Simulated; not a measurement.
## Nudged elastic band run: Mg8O8F, charge -1

The input (input.yaml):

```yaml
crystal:
  lattice:
    - [0.0, 4.211, 4.211]
    - [4.211, 0.0, 4.211]
    - [4.211, 4.211, 0.0]
  atoms:
    - { symbol: Mg, position: [0.00074207, 0.00080659, -0.00318831] }
    - { symbol: O, position: [0.24870922, 0.24876799, 0.25301632] }
    - { symbol: Mg, position: [0.00078732, 0.00084899, 0.50269197] }
    - { symbol: O, position: [0.2487185, 0.24877461, 0.75043954] }
    - { symbol: Mg, position: [-0.00893084, 0.50214953, 0.0038633] }
    - { symbol: O, position: [0.29740232, 0.73341459, 0.23504195] }
    - { symbol: Mg, position: [0.00086709, 0.49475231, 0.50269104] }
    - { symbol: O, position: [0.2487454, 0.75132415, 0.75043033] }
    - { symbol: Mg, position: [0.50209267, -0.00887652, 0.00386286] }
    - { symbol: O, position: [0.73335398, 0.29747169, 0.23503635] }
    - { symbol: Mg, position: [0.49467899, 0.00093495, 0.50269138] }
    - { symbol: O, position: [0.75126488, 0.24880221, 0.75043102] }
    - { symbol: Mg, position: [0.50214065, 0.50220102, 0.00384959] }
    - { symbol: O, position: [0.73332673, 0.73338338, 0.23495013] }
    - { symbol: Mg, position: [0.50215726, 0.5022152, 0.49269965] }
    - { symbol: O, position: [0.73327347, 0.73332622, 0.79941465] }
    - { symbol: F, position: [0.87417986, 0.87425549, 0.37636344] }
total_charge: -1
basis:
  ecutwfc: 420.0
kpoints:
  mp_grid: { grid: [2, 2, 2] }
hamiltonian:
  xc: pbe
  pseudopotentials: { kind: paw, paw: { folder: soft_1 } }
scf:
  occupations: { method: fermi_dirac, width: 0.02 }
  lower_state_search: "off"
neb:
  images: 5
  f_tol: 0.03
  initial_path: linear
  max_iterations: 57
  final_atoms:
    - { symbol: Mg, position: [-0.00252697, -0.00322366, -0.00185739] }
    - { symbol: O, position: [0.25092438, 0.25021105, 0.25159209] }
    - { symbol: Mg, position: [-0.00250601, -0.00322699, 0.50912155] }
    - { symbol: O, position: [0.25090475, 0.25020921, 0.74883494] }
    - { symbol: Mg, position: [-0.00252743, 0.50776571, -0.00185635] }
    - { symbol: O, position: [0.25092455, 0.74743466, 0.25158926] }
    - { symbol: Mg, position: [0.00475862, 0.4980042, 0.49939693] }
    - { symbol: O, position: [0.20202187, 0.76558769, 0.76695808] }
    - { symbol: Mg, position: [0.50846387, -0.00323079, -0.00184385] }
    - { symbol: O, position: [0.74815607, 0.25021669, 0.25157019] }
    - { symbol: Mg, position: [0.49874075, 0.00399828, 0.49942022] }
    - { symbol: O, position: [0.76629884, 0.20128374, 0.76695558] }
    - { symbol: Mg, position: [0.49869948, 0.49799203, 0.00547686] }
    - { symbol: O, position: [0.76628269, 0.76557603, 0.2027225] }
    - { symbol: Mg, position: [0.49874213, 0.49800667, 0.49942337] }
    - { symbol: O, position: [0.76630327, 0.76562259, 0.76695573] }
    - { symbol: F, position: [0.62524219, 0.62448235, 0.625963] }
  order_check: true
```

Run as:

```bash
$ dft run input.yaml --threads 1 --pin off --max-ram 3072MiB --backend cpu --events-out ev --progress --plain --runs-dir out
```

Output, in part (warnings, iteration lines):

```
NEB end point (image 0): max|allowed force component| = 8.546e-3 eV/Å (the criterion of neb.relax_end_points is 1.000e-2)
NEB end point (image 6): max|allowed force component| = 9.708e-3 eV/Å (the criterion of neb.relax_end_points is 1.000e-2)
NEB iter   1: max|band force component| = 7.623e0 eV/Å  barrier→ = 7.1184 eV  barrier← = 7.1184 eV  Δτ_max = 0.1920 Å  (69 SCF iters)
NEB iter   2: max|band force component| = 4.234e0 eV/Å  barrier→ = 3.3232 eV  barrier← = 3.3232 eV  Δτ_max = 0.0893 Å  (38 SCF iters)
NEB iter   3: max|band force component| = 1.417e0 eV/Å  barrier→ = 2.1060 eV  barrier← = 2.1060 eV  Δτ_max = 0.0945 Å  (36 SCF iters)
NEB iter   4: max|band force component| = 2.122e-1 eV/Å  barrier→ = 1.8007 eV  barrier← = 1.8007 eV  CI = image 3  Δτ_max = 0.0170 Å  (35 SCF iters)
NEB iter   5: max|band force component| = 1.082e-1 eV/Å  barrier→ = 1.7919 eV  barrier← = 1.7919 eV  CI = image 3  Δτ_max = 0.0065 Å  (31 SCF iters)
NEB iter   6: max|band force component| = 2.648e-2 eV/Å  barrier→ = 1.7912 eV  barrier← = 1.7912 eV  CI = image 3  CI's point: of higher order  Δτ_max = 0.2000 Å  (205 SCF iters)
NEB iter   7: max|band force component| = 5.993e-1 eV/Å  barrier→ = 1.7728 eV  barrier← = 1.7728 eV  CI = image 3  Δτ_max = 0.0206 Å  (34 SCF iters)
NEB iter   8: max|band force component| = 4.121e-1 eV/Å  barrier→ = 1.7476 eV  barrier← = 1.7476 eV  CI = image 3  Δτ_max = 0.0502 Å  (30 SCF iters)
[... lines left out ...]
```

The run converged. The band force fell under the threshold earlier too, but the program's further tests of the path sent the band on. By the program's own check the climbing image is a first-order saddle point (lowest curvatures found: -5.79 and 1.19 eV/Å²). Limits of this set-up: coarse k mesh, a small cell, in which the defect meets its images, charged cell in a uniform background, uncorrected.

Final band (atoms are numbered from 1 in the order of the input):

```tsv
image	path coordinate (Å)	energy (eV)	Mg1–F17 (Å)	Mg3–F17 (Å)	Mg13–F17 (Å)
0	0.00	0.00	1.85	1.85	3.48
1	0.53	0.28	1.90	1.90	3.24
2	1.06	0.94	2.08	2.08	2.90
3	1.58	1.55	2.46	2.46	2.46
4	2.11	0.94	2.90	2.90	2.08
5	2.64	0.28	3.24	3.24	1.90
6	3.17	0.00	3.48	3.48	1.85
```

Run time: 19 min on 1 thread of Arm Neoverse V1, with other jobs on the host, peak memory 0.68 GiB.
